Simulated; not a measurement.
# NHSe (singlet): PBE, BLYP, r2SCAN, B97M-V, PBE0, B3LYP, wB97M-V, B2PLYP over vertical spin and charge gaps, def2-QZVPP

Aim: run NHSe (singlet) with these functionals over vertical spin and charge gaps, and hold them against the top wave-function level at the same points.

Method: def2-QZVPP, all electrons in the functionals, frozen cores in the correlation of double hybrids and RPA; program: unnamed code, Gaussian basis.

Plan: PBE, BLYP, r2SCAN, B97M-V, PBE0, B3LYP, wB97M-V, B2PLYP, at charge 0, singlet; charge 0, triplet; charge 1, doublet.

6 further runs of the same task are left out: 6 set aside as unsound or not needed.

**1. The system**

The geometry is a PBE0/def2-TZVP stationary point (not a proven minimum). No spin-orbit coupling is included. The filled d shell of Se may be among the frozen orbitals whatever the setting's name suggests; the logs give the count.

3 atoms, charge 0, spin multiplicity 1.

Atoms are counted from 1 here; the program's logs count them from 0.

Bond lengths: N1–Se2 1.706 Å, N1–H3 1.026 Å. Angles: Se2–N1–H3 107.8°.

Coordinates:

```xyz
3
HNSe
N     0.00000   -0.13395    1.42340
Se    0.00000    0.01339   -0.27573
H     0.00000    0.81263    1.82009
```

No dispersion term is added; B97M-V, wB97M-V hold VV10 nonlocal correlation. B3LYP takes the VWN-RPA correlation.

The geometry shown and the zero of energy belong to the point charge 0, singlet. The yardstick, RCCSD(T), and other wave-function levels (R restricted, U unrestricted, valence and pair active spaces) come from earlier runs.

**2. PBE, charge 0, singlet**

Contents of in.yaml:

```yaml
crystal:
  periodic: [false, false, false]
  atoms:
    - {symbol: N, position_ang: [0.000000, -0.133946, 1.423404]}
    - {symbol: Se, position_ang: [0.000000, 0.013387, -0.275731]}
    - {symbol: H, position_ang: [0.000000, 0.812628, 1.820087]}
basis:
  gaussian: {orbitals: "def2-QZVPP.json"}
magnetization: {spin_polarized: true, initial_magnetization: 0}
hamiltonian: {xc: {name: PBE}}
output: {orbitals: {seedname: orbitals}}
```

Command:

```bash
$ dft run in.yaml --threads 1 --pin off --events-out ev --progress --plain --max-ram 2393MiB
```

Output:

```text
Functional definition: PBE
  name "PBE"
  cite "Perdew, Burke & Ernzerhof, Phys. Rev. Lett. 77, 3865 (1996) doi:10.1103/PhysRevLett.77.3865"
  parent pbe
  parameter kappa = 0.804
  parameter beta = 0.06672455060314922
  exchange = pbe_x(kappa = kappa, mu = beta*pi^2/3)
  correlation = pbe_c(beta = beta)
733 factors; their error is unknown
mean field evaluation 1: about -66831.2914 eV, gradient 5.7e1 eV
mean field evaluation 2: about -66730.1069 eV, gradient 1.3e2 eV
mean field evaluation 4: about -66844.4380 eV, gradient 7.8e0 eV
mean field evaluation 8: about -66844.6099 eV, gradient 5.5e-2 eV
mean field evaluation 16: about -66844.6073 eV, gradient 2.4e-5 eV
mean field evaluation 32: about -66843.7112 eV, gradient 1.3e1 eV
mean field evaluation 64: about -66844.3556 eV, gradient 5.1e-3 eV
mean field evaluation 96: about -66844.6732 eV, gradient 1.5e0 eV
mean field -66844.69397451 eV, -2456.4971946022 hartree, gradient 1.8e-5 eV, S^2 0.535630; 12 other end points of the search recorded, 0 dependent functions left out
reference -66844.69400350 eV, -2456.4971956678 hartree; 21, 21 occupied and 155, 155 virtual orbitals, 733 factors
Total energy: -66844.69400350 eV, -2456.4971956678 hartree
```

Run time: 27 s. Hardware: 1 thread of Arm Neoverse V1, shared host; peak memory 0.33 GiB.

From the report: ⟨S²⟩ of the determinant 0.536 (pure singlet: 0.00). The determinant is far from a pure spin state, so its energy mixes those of several spin states (harmless only where they are near-degenerate, as at dissociation).

**3. PBE, charge 0, triplet**

in.yaml: that of step 2 with these lines changed.

```diff
@@ -8,3 +8,3 @@
   gaussian: {orbitals: "def2-QZVPP.json"}
-magnetization: {spin_polarized: true, initial_magnetization: 0}
+magnetization: {spin_polarized: true, initial_magnetization: 2}
 hamiltonian: {xc: {name: PBE}}
```

Same command.

Output:

```text
Functional definition: PBE
  name "PBE"
  cite "Perdew, Burke & Ernzerhof, Phys. Rev. Lett. 77, 3865 (1996) doi:10.1103/PhysRevLett.77.3865"
  parent pbe
  parameter kappa = 0.804
  parameter beta = 0.06672455060314922
  exchange = pbe_x(kappa = kappa, mu = beta*pi^2/3)
  correlation = pbe_c(beta = beta)
733 factors; their error is unknown
mean field evaluation 1: about -66831.0212 eV, gradient 5.8e1 eV
mean field evaluation 2: about -66720.2134 eV, gradient 1.2e2 eV
mean field evaluation 4: about -66844.3235 eV, gradient 9.2e0 eV
mean field evaluation 8: about -66844.5810 eV, gradient 1.0e-1 eV
mean field evaluation 16: about -66844.5792 eV, gradient 3.8e-4 eV
mean field -66844.57919094 eV, -2456.4929763841 hartree, gradient 3.3e-5 eV, S^2 2.004688; 0 other end points of the search recorded, 0 dependent functions left out
reference -66844.57922064 eV, -2456.4929774755 hartree; 22, 20 occupied and 154, 156 virtual orbitals, 733 factors
Total energy: -66844.57922064 eV, -2456.4929774755 hartree
```

Run time: 4.6 s. Hardware: 1 thread of Arm Neoverse V1, shared host.

From the report: ⟨S²⟩ of the determinant 2.005 (pure triplet: 2.00).

From charge 0, singlet: +2.6 kcal/mol.

**4. PBE, charge 1, doublet**

in.yaml: that of step 3 with these lines changed.

```diff
@@ -8,3 +8,4 @@
   gaussian: {orbitals: "def2-QZVPP.json"}
-magnetization: {spin_polarized: true, initial_magnetization: 2}
+total_charge: 1
+magnetization: {spin_polarized: true, initial_magnetization: 1}
 hamiltonian: {xc: {name: PBE}}
```

Launched as before.

Output:

```text
Functional definition: PBE
  name "PBE"
  cite "Perdew, Burke & Ernzerhof, Phys. Rev. Lett. 77, 3865 (1996) doi:10.1103/PhysRevLett.77.3865"
  parent pbe
  parameter kappa = 0.804
  parameter beta = 0.06672455060314922
  exchange = pbe_x(kappa = kappa, mu = beta*pi^2/3)
  correlation = pbe_c(beta = beta)
733 factors; their error is unknown
mean field evaluation 1: about -66802.7944 eV, gradient 8.8e1 eV
mean field evaluation 2: about -66653.1282 eV, gradient 1.5e2 eV
mean field evaluation 4: about -66833.2380 eV, gradient 2.7e1 eV
mean field evaluation 8: about -66835.7898 eV, gradient 7.6e-1 eV
mean field evaluation 16: about -66835.7908 eV, gradient 2.8e-3 eV
mean field evaluation 32: about -66834.7247 eV, gradient 9.8e-1 eV
mean field -66835.79077424 eV, -2456.1700080271 hartree, gradient 7.5e-5 eV, S^2 0.755737; 5 other end points of the search recorded, 0 dependent functions left out
reference -66835.79080446 eV, -2456.1700091379 hartree; 21, 20 occupied and 155, 156 virtual orbitals, 733 factors
Total energy: -66835.79080446 eV, -2456.1700091379 hartree
```

Wall time 12 s (1 thread of Arm Neoverse V1, shared host); peak memory 0.29 GiB.

From the report: ⟨S²⟩ of the determinant 0.756 (pure doublet: 0.75).

From charge 0, singlet: +205.3 kcal/mol.

**5. BLYP, charge 0, singlet**

in.yaml: that of step 4 with these lines changed.

```diff
@@ -8,5 +8,3 @@
   gaussian: {orbitals: "def2-QZVPP.json"}
-total_charge: 1
-magnetization: {spin_polarized: true, initial_magnetization: 1}
-hamiltonian: {xc: {name: PBE}}
-output: {orbitals: {seedname: orbitals}}
+magnetization: {spin_polarized: true, initial_magnetization: 0}
+hamiltonian: {xc: {name: BLYP}}
```

Launched as before.

Output (excerpt; [...] marks lines left out):

```text
Functional definition: BLYP
  name "BLYP"
  cite "Becke, Phys. Rev. A 38, 3098 (1988) doi:10.1103/PhysRevA.38.3098"
  cite "Lee, Yang & Parr, Phys. Rev. B 37, 785 (1988) doi:10.1103/PhysRevB.37.785"
[...]
733 factors; their error is unknown
[...]
mean field -66857.05193905 eV, -2456.9513414225 hartree, gradient 1.3e-5 eV, S^2 0.488964; 14 other end points of the search recorded, 0 dependent functions left out
reference -66857.05218045 eV, -2456.9513502939 hartree; 21, 21 occupied and 155, 155 virtual orbitals, 733 factors
Total energy: -66857.05218045 eV, -2456.9513502939 hartree
```

Wall time 27 s (1 thread of Arm Neoverse V1, shared host); peak memory 0.33 GiB.

From the report: ⟨S²⟩ of the determinant 0.489 (pure singlet: 0.00).

**6. BLYP, charge 0, triplet**

in.yaml: that of step 5 with these lines changed.

```diff
@@ -8,3 +8,3 @@
   gaussian: {orbitals: "def2-QZVPP.json"}
-magnetization: {spin_polarized: true, initial_magnetization: 0}
+magnetization: {spin_polarized: true, initial_magnetization: 2}
 hamiltonian: {xc: {name: BLYP}}
```

The command is unchanged.

Output:

```text
Functional definition: BLYP
  name "BLYP"
  cite "Becke, Phys. Rev. A 38, 3098 (1988) doi:10.1103/PhysRevA.38.3098"
  cite "Lee, Yang & Parr, Phys. Rev. B 37, 785 (1988) doi:10.1103/PhysRevB.37.785"
  parameter beta = 0.0042
  parameter a = 0.04918
  parameter b = 0.132
  parameter c = 0.2533
  parameter d = 0.349
  exchange = b88_x(beta = beta)
  correlation = lyp_c(a = a, b = b, c = c, d = d)
733 factors; their error is unknown
mean field evaluation 1: about -66842.0656 eV, gradient 6.1e1 eV
mean field evaluation 2: about -66725.5806 eV, gradient 1.3e2 eV
mean field evaluation 4: about -66856.5822 eV, gradient 1.0e1 eV
mean field evaluation 8: about -66856.8947 eV, gradient 1.0e-1 eV
mean field evaluation 16: about -66856.8932 eV, gradient 3.0e-4 eV
mean field -66856.89320729 eV, -2456.9455081382 hartree, gradient 2.7e-5 eV, S^2 2.004677; 0 other end points of the search recorded, 0 dependent functions left out
reference -66856.89345089 eV, -2456.9455170903 hartree; 22, 20 occupied and 154, 156 virtual orbitals, 733 factors
Total energy: -66856.89345089 eV, -2456.9455170903 hartree
```

It took 4.6 s on 1 thread of Arm Neoverse V1, shared host.

From the report: ⟨S²⟩ of the determinant 2.005 (pure triplet: 2.00).

From charge 0, singlet: +3.7 kcal/mol.

**7. BLYP, charge 1, doublet**

in.yaml: that of step 6 with these lines changed.

```diff
@@ -8,3 +8,4 @@
   gaussian: {orbitals: "def2-QZVPP.json"}
-magnetization: {spin_polarized: true, initial_magnetization: 2}
+total_charge: 1
+magnetization: {spin_polarized: true, initial_magnetization: 1}
 hamiltonian: {xc: {name: BLYP}}
```

The command is unchanged.

Output:

```text
Functional definition: BLYP
  name "BLYP"
  cite "Becke, Phys. Rev. A 38, 3098 (1988) doi:10.1103/PhysRevA.38.3098"
  cite "Lee, Yang & Parr, Phys. Rev. B 37, 785 (1988) doi:10.1103/PhysRevB.37.785"
  parameter beta = 0.0042
  parameter a = 0.04918
  parameter b = 0.132
  parameter c = 0.2533
  parameter d = 0.349
  exchange = b88_x(beta = beta)
  correlation = lyp_c(a = a, b = b, c = c, d = d)
733 factors; their error is unknown
mean field evaluation 1: about -66813.1884 eV, gradient 9.2e1 eV
mean field evaluation 2: about -66659.0651 eV, gradient 1.5e2 eV
mean field evaluation 4: about -66845.6289 eV, gradient 2.7e1 eV
mean field evaluation 8: about -66848.2535 eV, gradient 9.4e-1 eV
mean field evaluation 16: about -66848.2563 eV, gradient 1.4e-3 eV
mean field evaluation 32: about -66847.2054 eV, gradient 9.9e-1 eV
mean field -66848.25627750 eV, -2456.6281068226 hartree, gradient 1.3e-5 eV, S^2 0.753384; 5 other end points of the search recorded, 0 dependent functions left out
reference -66848.25651790 eV, -2456.6281156570 hartree; 21, 20 occupied and 155, 156 virtual orbitals, 733 factors
Total energy: -66848.25651790 eV, -2456.6281156570 hartree
```

Run time: 13 s. Hardware: 1 thread of Arm Neoverse V1, shared host; peak memory 0.29 GiB.

From the report: ⟨S²⟩ of the determinant 0.753 (pure doublet: 0.75).

From charge 0, singlet: +202.8 kcal/mol.

**8. r2SCAN, charge 0, singlet**

in.yaml: that of step 7 with these lines changed.

```diff
@@ -8,4 +8,3 @@
   gaussian: {orbitals: "def2-QZVPP.json"}
-total_charge: 1
-magnetization: {spin_polarized: true, initial_magnetization: 1}
-hamiltonian: {xc: {name: BLYP}}
+magnetization: {spin_polarized: true, initial_magnetization: 0}
+hamiltonian: {xc: {name: r2SCAN}}
```

Launched as before.

Output (excerpt; [...] marks lines left out):

```text
Functional definition: r2SCAN
  name "r2SCAN"
  cite "Furness, Kaplan, Ning, Perdew & Sun, J. Phys. Chem. Lett. 11, 8208 (2020) doi:10.1021/acs.jpclett.0c02405"
  cite "Furness, Kaplan, Ning, Perdew & Sun, J. Phys. Chem. Lett. 11, 9248 (2020) doi:10.1021/acs.jpclett.0c03077"
  parent r2scan
[...]
733 factors; their error is unknown
[...]
mean field -66854.81233610 eV, -2456.8690375322 hartree, gradient 2.5e-5 eV, S^2 0.640777; 12 other end points of the search recorded, 0 dependent functions left out
reference -66854.81234657 eV, -2456.8690379171 hartree; 21, 21 occupied and 155, 155 virtual orbitals, 733 factors
Total energy: -66854.81234657 eV, -2456.8690379171 hartree
```

Wall time 69 s (1 thread of Arm Neoverse V1, shared host); peak memory 0.42 GiB.

From the report: ⟨S²⟩ of the determinant 0.641 (pure singlet: 0.00). The determinant is far from a pure spin state, so its energy mixes those of several spin states (harmless only where they are near-degenerate, as at dissociation).

**9. r2SCAN, charge 0, triplet**

in.yaml: that of step 8 with these lines changed.

```diff
@@ -8,3 +8,3 @@
   gaussian: {orbitals: "def2-QZVPP.json"}
-magnetization: {spin_polarized: true, initial_magnetization: 0}
+magnetization: {spin_polarized: true, initial_magnetization: 2}
 hamiltonian: {xc: {name: r2SCAN}}
```

The command is unchanged.

Output:

```text
Functional definition: r2SCAN
  name "r2SCAN"
  cite "Furness, Kaplan, Ning, Perdew & Sun, J. Phys. Chem. Lett. 11, 8208 (2020) doi:10.1021/acs.jpclett.0c02405"
  cite "Furness, Kaplan, Ning, Perdew & Sun, J. Phys. Chem. Lett. 11, 9248 (2020) doi:10.1021/acs.jpclett.0c03077"
  parent r2scan
  parameter k0 = 0.174
  parameter k1 = 0.065
  parameter a1 = 4.9479
  exchange = r2scan_x(k0 = k0, k1 = k1, a1 = a1)
  correlation = r2scan_c
733 factors; their error is unknown
mean field evaluation 1: about -66843.6466 eV, gradient 5.2e1 eV
mean field evaluation 2: about -66752.5794 eV, gradient 1.2e2 eV
mean field evaluation 4: about -66854.6791 eV, gradient 6.7e0 eV
mean field evaluation 8: about -66854.8298 eV, gradient 6.6e-2 eV
mean field evaluation 16: about -66854.8274 eV, gradient 3.9e-4 eV
mean field -66854.82744498 eV, -2456.8695927732 hartree, gradient 4.2e-5 eV, S^2 2.012292; 0 other end points of the search recorded, 0 dependent functions left out
reference -66854.82745562 eV, -2456.8695931644 hartree; 22, 20 occupied and 154, 156 virtual orbitals, 733 factors
Total energy: -66854.82745562 eV, -2456.8695931644 hartree
```

It took 10 s on 1 thread of Arm Neoverse V1, shared host.

From the report: ⟨S²⟩ of the determinant 2.012 (pure triplet: 2.00).

From charge 0, singlet: -0.3 kcal/mol.

**10. r2SCAN, charge 1, doublet**

in.yaml: that of step 9 with these lines changed.

```diff
@@ -8,3 +8,4 @@
   gaussian: {orbitals: "def2-QZVPP.json"}
-magnetization: {spin_polarized: true, initial_magnetization: 2}
+total_charge: 1
+magnetization: {spin_polarized: true, initial_magnetization: 1}
 hamiltonian: {xc: {name: r2SCAN}}
```

The command is unchanged.

Output (excerpt; [...] marks lines left out):

```text
Functional definition: r2SCAN
  name "r2SCAN"
  cite "Furness, Kaplan, Ning, Perdew & Sun, J. Phys. Chem. Lett. 11, 8208 (2020) doi:10.1021/acs.jpclett.0c02405"
  cite "Furness, Kaplan, Ning, Perdew & Sun, J. Phys. Chem. Lett. 11, 9248 (2020) doi:10.1021/acs.jpclett.0c03077"
  parent r2scan
[...]
733 factors; their error is unknown
[...]
mean field -66845.79207022 eV, -2456.5375488752 hartree, gradient 1.1e-5 eV, S^2 0.786583; 6 other end points of the search recorded, 0 dependent functions left out
reference -66845.79208138 eV, -2456.5375492856 hartree; 21, 20 occupied and 155, 156 virtual orbitals, 733 factors
Total energy: -66845.79208138 eV, -2456.5375492856 hartree
```

Run time: 42 s. Hardware: 1 thread of Arm Neoverse V1, shared host; peak memory 0.36 GiB.

From the report: ⟨S²⟩ of the determinant 0.787 (pure doublet: 0.75).

From charge 0, singlet: +208.0 kcal/mol.

**11. B97M-V, charge 0, singlet**

in.yaml: that of step 10 with these lines changed.

```diff
@@ -8,4 +8,3 @@
   gaussian: {orbitals: "def2-QZVPP.json"}
-total_charge: 1
-magnetization: {spin_polarized: true, initial_magnetization: 1}
-hamiltonian: {xc: {name: r2SCAN}}
+magnetization: {spin_polarized: true, initial_magnetization: 0}
+hamiltonian: {xc: {name: B97M-V}}
```

Launched as before.

Output (excerpt; [...] marks lines left out):

```text
Functional definition: B97M-V
  name "B97M-V"
  cite "Mardirossian & Head-Gordon, J. Chem. Phys. 142, 074111 (2015) doi:10.1063/1.4907719"
  cite "Becke, J. Chem. Phys. 107, 8554 (1997) doi:10.1063/1.475007"
  cite "Vydrov & Van Voorhis, J. Chem. Phys. 133, 244103 (2010) doi:10.1063/1.3521275"
  # Of w^i u^j: cxij and so on, Table III.
[...]
  gx(w, u) = cx00 + cx01*u + cx02*u^2 + (cx10 + cx11*u)*w
  gss(w, u) = css00 + css02*u^2 + css10*w + (css32*w^3 + css42*w^4)*u^2
  gos(w, u) = cos00 + cos01*u + cos03*u^3 + cos10*w + cos32*w^3*u^2
[...]
      + integral(e_c_pw_mod_opposite_spin*gos(b97_w_opposite, b97_u_opposite)) + vv10(b, c)
733 factors; their error is unknown
[...]
mean field -66843.65598672 eV, -2456.4590492548 hartree, gradient 2.7e-5 eV, S^2 0.489019; 12 other end points of the search recorded, 0 dependent functions left out
reference -66843.65602837 eV, -2456.4590507852 hartree; 21, 21 occupied and 155, 155 virtual orbitals, 733 factors
Total energy: -66843.65602837 eV, -2456.4590507852 hartree
```

It took 2 min on 1 thread of Arm Neoverse V1, shared host; peak memory 0.47 GiB.

From the report: ⟨S²⟩ of the determinant 0.489 (pure singlet: 0.00).

**12. B97M-V, charge 0, triplet**

in.yaml: that of step 11 with these lines changed.

```diff
@@ -8,3 +8,3 @@
   gaussian: {orbitals: "def2-QZVPP.json"}
-magnetization: {spin_polarized: true, initial_magnetization: 0}
+magnetization: {spin_polarized: true, initial_magnetization: 2}
 hamiltonian: {xc: {name: B97M-V}}
```

Same command.

Output (excerpt; [...] marks lines left out):

```text
Functional definition: B97M-V
  name "B97M-V"
  cite "Mardirossian & Head-Gordon, J. Chem. Phys. 142, 074111 (2015) doi:10.1063/1.4907719"
  cite "Becke, J. Chem. Phys. 107, 8554 (1997) doi:10.1063/1.475007"
  cite "Vydrov & Van Voorhis, J. Chem. Phys. 133, 244103 (2010) doi:10.1063/1.3521275"
  # Of w^i u^j: cxij and so on, Table III.
[...]
  gx(w, u) = cx00 + cx01*u + cx02*u^2 + (cx10 + cx11*u)*w
  gss(w, u) = css00 + css02*u^2 + css10*w + (css32*w^3 + css42*w^4)*u^2
  gos(w, u) = cos00 + cos01*u + cos03*u^3 + cos10*w + cos32*w^3*u^2
[...]
      + integral(e_c_pw_mod_opposite_spin*gos(b97_w_opposite, b97_u_opposite)) + vv10(b, c)
733 factors; their error is unknown
[...]
mean field -66843.57442837 eV, -2456.4560520405 hartree, gradient 8.1e-5 eV, S^2 2.010991; 0 other end points of the search recorded, 0 dependent functions left out
reference -66843.57447091 eV, -2456.4560536040 hartree; 22, 20 occupied and 154, 156 virtual orbitals, 733 factors
Total energy: -66843.57447091 eV, -2456.4560536040 hartree
```

Run time: 20 s. Hardware: 1 thread of Arm Neoverse V1, shared host; peak memory 0.26 GiB.

From the report: ⟨S²⟩ of the determinant 2.011 (pure triplet: 2.00).

From charge 0, singlet: +1.9 kcal/mol.

**13. B97M-V, charge 1, doublet**

in.yaml: that of step 12 with these lines changed.

```diff
@@ -8,3 +8,4 @@
   gaussian: {orbitals: "def2-QZVPP.json"}
-magnetization: {spin_polarized: true, initial_magnetization: 2}
+total_charge: 1
+magnetization: {spin_polarized: true, initial_magnetization: 1}
 hamiltonian: {xc: {name: B97M-V}}
```

The command is unchanged.

Output (excerpt; [...] marks lines left out):

```text
Functional definition: B97M-V
  name "B97M-V"
  cite "Mardirossian & Head-Gordon, J. Chem. Phys. 142, 074111 (2015) doi:10.1063/1.4907719"
  cite "Becke, J. Chem. Phys. 107, 8554 (1997) doi:10.1063/1.475007"
  cite "Vydrov & Van Voorhis, J. Chem. Phys. 133, 244103 (2010) doi:10.1063/1.3521275"
  # Of w^i u^j: cxij and so on, Table III.
[...]
  gx(w, u) = cx00 + cx01*u + cx02*u^2 + (cx10 + cx11*u)*w
  gss(w, u) = css00 + css02*u^2 + css10*w + (css32*w^3 + css42*w^4)*u^2
  gos(w, u) = cos00 + cos01*u + cos03*u^3 + cos10*w + cos32*w^3*u^2
[...]
      + integral(e_c_pw_mod_opposite_spin*gos(b97_w_opposite, b97_u_opposite)) + vv10(b, c)
733 factors; their error is unknown
[...]
mean field -66834.65898648 eV, -2456.1284155943 hartree, gradient 5.2e-6 eV, S^2 0.783292; 5 other end points of the search recorded, 0 dependent functions left out
reference -66834.65903132 eV, -2456.1284172419 hartree; 21, 20 occupied and 155, 156 virtual orbitals, 733 factors
Total energy: -66834.65903132 eV, -2456.1284172419 hartree
```

Wall time 72 s (1 thread of Arm Neoverse V1, shared host); peak memory 0.41 GiB.

From the report: ⟨S²⟩ of the determinant 0.783 (pure doublet: 0.75).

From charge 0, singlet: +207.5 kcal/mol.

**14. PBE0, charge 0, singlet**

in.yaml: that of step 13 with these lines changed.

```diff
@@ -8,4 +8,4 @@
   gaussian: {orbitals: "def2-QZVPP.json"}
-total_charge: 1
-magnetization: {spin_polarized: true, initial_magnetization: 1}
-hamiltonian: {xc: {name: B97M-V}}
+magnetization: {spin_polarized: true, initial_magnetization: 0}
+hamiltonian: {xc: {name: PBE0}}
+output: {orbitals: {seedname: orbitals}}
```

Same command.

Output (excerpt; [...] marks lines left out):

```text
Functional definition: PBE0
  name "PBE0"
  cite "Adamo & Barone, J. Chem. Phys. 110, 6158 (1999) doi:10.1063/1.478522"
  cite "Perdew, Burke & Ernzerhof, Phys. Rev. Lett. 77, 3865 (1996) doi:10.1103/PhysRevLett.77.3865"
  parent pbe
[...]
795 factors; their error is unknown
[...]
mean field -66846.43687672 eV, -2456.5612450773 hartree, gradient 2.2e-5 eV, S^2 0.586119; 8 other end points of the search recorded, 0 dependent functions left out
reference -66846.43689857 eV, -2456.5612458802 hartree; 21, 21 occupied and 155, 155 virtual orbitals, 795 factors
Total energy: -66846.43689857 eV, -2456.5612458802 hartree
```

Run time: 38 s. Hardware: 1 thread of Arm Neoverse V1, shared host; peak memory 0.47 GiB.

From the report: ⟨S²⟩ of the determinant 0.586 (pure singlet: 0.00). The determinant is far from a pure spin state, so its energy mixes those of several spin states (harmless only where they are near-degenerate, as at dissociation).

[end of part 1 of 2]
